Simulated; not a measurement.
**SnO₂: a line through a two-coordinate scan**

One line of a two-coordinate grid on SnO2 (Fd-3m, No. 227; 12 atoms in the cell): shift of Sn1 along [0 0 1] is varied, at shift of Sn1 along [1 0 0] = −0.352 Å.

Program: an electronic-structure code. Level of theory: DFT LDA, scalar-relativistic, plane waves, PAW. These are calculated values, not measurements.

4 further runs of the same task are left out: 4 set aside as unsound or not needed.

### Step 1. Starting point

Symmetry: Fd-3m, No. 227, cubic system. Conventional cell: a = 8.858 Å, b = 8.858 Å, c = 8.858 Å, α = 90.00°, β = 90.00°, γ = 90.00°. Sn (site symmetry -3m) has 6 O at 2.08 Å as nearest neighbours. Around O (site symmetry 3m) lie 3 Sn at 2.08 Å.

Structure file:

```
CELL_PARAMETERS angstrom
0.00000 4.42896 4.42896
4.42896 0.00000 4.42896
4.42896 4.42896 0.00000
ATOMIC_POSITIONS crystal
Sn 0.12500 0.12500 0.62500
Sn 0.62500 0.12500 0.12500
Sn 0.12500 0.62500 0.12500
Sn 0.12500 0.12500 0.12500
O 0.89073 0.89073 0.89073
O 0.89073 0.32781 0.89073
O 0.89073 0.89073 0.32781
O 0.32781 0.89073 0.89073
O 0.92219 0.35927 0.35927
O 0.35927 0.35927 0.92219
O 0.35927 0.92219 0.35927
O 0.35927 0.35927 0.35927
```

It goes back to an entry of the Materials Project, which need not be the stable form.

It is the result of an earlier relaxation at this level (volume 14.48 Å³/atom; gap on the mesh: 2.07 eV).

### Step 2. The scan

Atoms count from 1 in the order of the input.

One atom moved over a plane, all else fixed.

The axes are (1) shift of Sn1 along [1 0 0]: 11 values from −0.880 Å; (2) shift of Sn1 along [0 0 1]: 11 values from −0.880 Å.

Nothing else is relaxed (all other atoms fixed). Energies count from the relaxed crystal. Points are written as (first, second).

### Step 3. Point (−0.352 Å, −0.352 Å)

The input, input.yaml:

```yaml
crystal:
  lattice:
    - [0.0, 4.4289551266, 4.4289551266]
    - [4.4289551266, 0.0, 4.4289551266]
    - [4.4289551266, 4.4289551266, 0.0]
  atoms:
    - { symbol: Sn, position: [0.125, 0.045523015, 0.625] }
    - { symbol: Sn, position: [0.625, 0.125, 0.125] }
    - { symbol: Sn, position: [0.125, 0.625, 0.125] }
    - { symbol: Sn, position: [0.125, 0.125, 0.125] }
    - { symbol: O, position: [0.8907311159, 0.8907311159, 0.8907311159] }
    - { symbol: O, position: [0.8907311159, 0.3278066522, 0.8907311159] }
    - { symbol: O, position: [0.8907311159, 0.8907311159, 0.3278066522] }
    - { symbol: O, position: [0.3278066522, 0.8907311159, 0.8907311159] }
    - { symbol: O, position: [0.9221933478, 0.3592688841, 0.3592688841] }
    - { symbol: O, position: [0.3592688841, 0.3592688841, 0.9221933478] }
    - { symbol: O, position: [0.3592688841, 0.9221933478, 0.3592688841] }
    - { symbol: O, position: [0.3592688841, 0.3592688841, 0.3592688841] }
basis:
  ecutwfc: 420
kpoints:
  mp_grid: { grid: [6, 6, 6] }
hamiltonian:
  xc: lda
  pseudopotentials: { kind: paw, paw: { folder: soft_1 } }
scf:
  occupations: { method: gaussian, width: 0.05 }
output:
  forces: true
  stress: true
  eigenvalues: true
```

The run is started by

```bash
$ dft run input.yaml --threads 4 --pin off --max-ram 8192MiB --backend cpu --events-out ev --progress --plain --runs-dir out
```

Output, cut to the lines that bear on the results:

```text
Warning: <dir> the record states the generating functional pbe (its physics header spells it `PBE`), which answers neither for hamiltonian.xc's functional nor for the lda family's — results may be inconsistent (PPs are generated against a specific XC)
[...]
Warning: RAYON_NUM_THREADS=4 ignored (pool sized by the plan → 4); use --threads N
[...]
Pseudopotentials: kind: paw
Pseudopotential: Sn, paw, valence charge 14, recommended cutoff 420 eV (normal), <dir>
Pseudopotential: O, paw, valence charge 6, recommended cutoff 420 eV (normal), <dir>
Functional definition: SPW92
[...]
Crystal: 12 atoms, lattice volume = 173.754 Å³
Basis set: ecut = 420 eV, 3479 PW (Γ)
Bands: 64, of which v1, the nominal top of the filled ones, is band 52 counted from 1 (51 counted from 0)
Symmetry: 2 space group operations
[...]
SCF converged after 11 iterations
Free energy (F): -27955.582469 eV
[...]
E sigma→0 (E₀):  -27955.582469 eV
Fermi energy:    6.806249 eV
[...]
--- Forces (eV/Å), atoms counted from 1 ---
  atom   1  Sn     6.70390079     0.00000000     6.70390079
  atom   2  Sn     2.08002402     0.00000000     2.08002402
  atom   3  Sn     0.38443067     3.20700731    -1.02897339
  atom   4  Sn    -1.02897339    -3.20700731     0.38443067
  atom   5  O      0.60601864     0.16024868    -5.45199195
  atom   6  O     -0.74517930     0.30023332    -0.82521863
  atom   7  O     -0.21474445     0.07574526    -0.32942153
  atom   8  O     -0.58960080    -0.36372699    -0.58934761
[...]
--- Stress (GPa, compression-positive) ---
        6.893993       1.419849      -6.129401
        1.419848      -0.025166      -1.419848
       -6.129401      -1.419849       6.893993
  P = ⅓ Tr σ = 4.5876 GPa (45.876 kbar)
--- Band table (eV; the first three rows and the last of 68) ---
[...]
```

Wall time 20 s (4 threads of AMD EPYC 7R43 (Zen 3), shared host); peak memory 0.82 GiB.

Energy on the map's scale: 2.4 eV.

### Step 4. Variant: mp_grid.shift [0.5, 0.5, 0.5], lower_state_search standard, dr2_threshold 1.0e-08, ecutwfc left out

input.yaml: that of step 3 with these lines changed.

```diff
@@ -18,6 +18,4 @@
     - { symbol: O, position: [0.3592688841, 0.3592688841, 0.3592688841] }
-basis:
-  ecutwfc: 420
 kpoints:
-  mp_grid: { grid: [6, 6, 6] }
+  mp_grid: { grid: [6, 6, 6], shift: [0.5, 0.5, 0.5] }
 hamiltonian:
@@ -27,5 +25,7 @@
   occupations: { method: gaussian, width: 0.05 }
+  lower_state_search: standard
+  convergence: { dr2_threshold: 1.0e-08 }
 output:
   forces: true
+  eigenvalues: true
   stress: true
-  eigenvalues: true
```

The run is started by

```bash
$ dft run input.yaml --threads 4 --pin off --max-ram 8192MiB --backend cpu --events-out ev --progress --plain --runs-dir out
```

Output, cut to the lines that bear on the results:

```text
Warning: <dir> the record states the generating functional pbe (its physics header spells it `PBE`), which answers neither for hamiltonian.xc's functional nor for the lda family's — results may be inconsistent (PPs are generated against a specific XC)
[...]
Warning: crystal.symmetry: narrowed to the stabiliser of the k-point mesh — unitary ops 2 → 1; excluded 1 operation that carries a point of the 6×6×6 mesh (shift [0.5, 0.5, 0.5]) off the mesh (the run samples exactly the mesh kpoints.mp_grid names, as under crystal.symmetry.detect: false, [...]
Warning: output.stress: scf.convergence.dr2_threshold = 1e-8 eV is looser than the 1.2e-9 eV advised for a printed stress (1e-10 eV for each atom of the cell: 12). What an SCF threshold leaves in a stress goes as its square root, and in the free energy as the threshold itself, and one [...]
Warning: RAYON_NUM_THREADS=4 ignored (pool sized by the plan → 4); use --threads N
[...]
SCF converged after 12 iterations
Free energy (F): -27955.582515 eV
[...]
E sigma→0 (E₀):  -27955.582515 eV
Fermi energy:    6.860793 eV
[...]
--- Forces (eV/Å), atoms counted from 1 ---
  atom   1  Sn     6.70393616     0.00000698     6.70391872
  atom   2  Sn     2.08007637     0.00000235     2.08008174
  atom   3  Sn     0.38443071     3.20703562    -1.02894947
  atom   4  Sn    -1.02896043    -3.20704564     0.38442577
  atom   5  O      0.60600452     0.16024311    -5.45196210
  atom   6  O     -0.74518901     0.30025734    -0.82521568
  atom   7  O     -0.21471160     0.07577863    -0.32943098
  atom   8  O     -0.58958111    -0.36376368    -0.58935646
[...]
--- Stress (GPa, compression-positive) ---
        6.893767       1.419792      -6.129463
        1.419793      -0.025384      -1.419923
       -6.129463      -1.419923       6.893736
  P = ⅓ Tr σ = 4.5874 GPa (45.874 kbar)
--- Band table (eV; the first three rows and the last of 108) ---
[...]
```

It took 39 s on 4 threads of AMD EPYC 7R43 (Zen 3), shared host; peak memory 1.1 GiB.

```tsv
run	ending	energy change	pressure (GPa)	gap (eV)	force (eV/Å)	cycles	time
step 3	converged	0	4.6	1.35	9.48	11	20 s
variant	converged	0.0 meV/atom	4.6	1.49	9.48	12	39 s
```

Changing the k-point mesh, search for lower states and convergence setting moves the energy by 0.0 meV/atom, and the gap on the mesh goes from 1.35 to 1.49 eV. A gap read on a mesh depends on which points the mesh holds, and a coarse mesh shifts the density too. Cost: 12 SCF cycles against 11, 39 s against 20 s.

### Step 5. Point (−0.352 Å, −0.176 Å)

input.yaml: that of step 3 with these lines changed.

```diff
@@ -6,3 +6,3 @@
   atoms:
-    - { symbol: Sn, position: [0.125, 0.045523015, 0.625] }
+    - { symbol: Sn, position: [0.1448692462, 0.0653922613, 0.6051307538] }
     - { symbol: Sn, position: [0.625, 0.125, 0.125] }
```

The run is started by

```bash
$ dft run input.yaml --threads 4 --pin off --max-ram 8192MiB --backend cpu --events-out ev --progress --plain --runs-dir out
```

Output, cut to the lines that bear on the results:

```text
Warning: <dir> the record states the generating functional pbe (its physics header spells it `PBE`), which answers neither for hamiltonian.xc's functional nor for the lda family's — results may be inconsistent (PPs are generated against a specific XC)
[...]
Warning: RAYON_NUM_THREADS=4 ignored (pool sized by the plan → 4); use --threads N
[...]
Pseudopotentials: kind: paw
Pseudopotential: Sn, paw, valence charge 14, recommended cutoff 420 eV (normal), <dir>
Pseudopotential: O, paw, valence charge 6, recommended cutoff 420 eV (normal), <dir>
Functional definition: SPW92
[...]
  atom   2  Sn     0.53895305    -0.00797081     2.66164016
  atom   3  Sn     0.33314790     1.58903665    -0.50859229
  atom   4  Sn    -1.10166146    -3.30203847     0.20763434
  atom   5  O     -0.35513838     0.01328896    -1.39200169
  atom   6  O     -0.59827706     0.34097819    -0.59440788
  atom   7  O     -0.11491129     0.16658837    -0.28984918
  atom   8  O     -0.52473418    -0.17733553    -0.33784833
[...]
--- Stress (GPa, compression-positive) ---
        9.571486       1.530999      -3.478151
        1.530999      -0.046382      -0.303994
       -3.478151      -0.303995       0.967504
  P = ⅓ Tr σ = 3.4975 GPa (34.975 kbar)
--- Band table (eV; the first three rows and the last of 112) ---
[...]
```

Wall time 28 s (4 threads of AMD EPYC 7R43 (Zen 3), shared host); peak memory 1.1 GiB.

Energy on the map's scale: 1.7 eV.

### Step 6. Point (−0.352 Å, 0.000 Å)

input.yaml: that of step 5 with these lines changed.

```diff
@@ -6,3 +6,3 @@
   atoms:
-    - { symbol: Sn, position: [0.1448692462, 0.0653922613, 0.6051307538] }
+    - { symbol: Sn, position: [0.1647384925, 0.0852615075, 0.5852615075] }
     - { symbol: Sn, position: [0.625, 0.125, 0.125] }
```

The run is started by

```bash
$ dft run input.yaml --threads 4 --pin off --max-ram 8192MiB --backend cpu --events-out ev --progress --plain --runs-dir out
```

Output, cut to the lines that bear on the results:

```text
Warning: <dir> the record states the generating functional pbe (its physics header spells it `PBE`), which answers neither for hamiltonian.xc's functional nor for the lda family's — results may be inconsistent (PPs are generated against a specific XC)
[...]
Warning: RAYON_NUM_THREADS=4 ignored (pool sized by the plan → 4); use --threads N
[...]
Pseudopotentials: kind: paw
Pseudopotential: Sn, paw, valence charge 14, recommended cutoff 420 eV (normal), <dir>
Pseudopotential: O, paw, valence charge 6, recommended cutoff 420 eV (normal), <dir>
Functional definition: SPW92
[...]
  atom   2  Sn    -1.12910267    -0.00660629     3.32488273
  atom   3  Sn     0.31888176    -0.00630421     0.00630421
  atom   4  Sn    -1.12910267    -3.32488273     0.00660629
  atom   5  O     -0.46196062     0.10415554     0.06508074
  atom   6  O     -0.44510751     0.38378872    -0.38378872
  atom   7  O      0.00060995     0.26459816    -0.26459816
  atom   8  O     -0.46196062    -0.06508074    -0.10415554
[...]
--- Stress (GPa, compression-positive) ---
       12.050107       1.529730      -1.529730
        1.529730      -0.006475       0.250255
       -1.529730       0.250255      -0.006475
  P = ⅓ Tr σ = 4.0124 GPa (40.124 kbar)
--- Band table (eV; the first three rows and the last of 68) ---
[...]
```

Run time: 22 s. Hardware: 4 threads of AMD EPYC 7R43 (Zen 3), shared host; peak memory 0.82 GiB.

On the map this point reads 1.9 eV.

(Continued in part 2 of 3.)
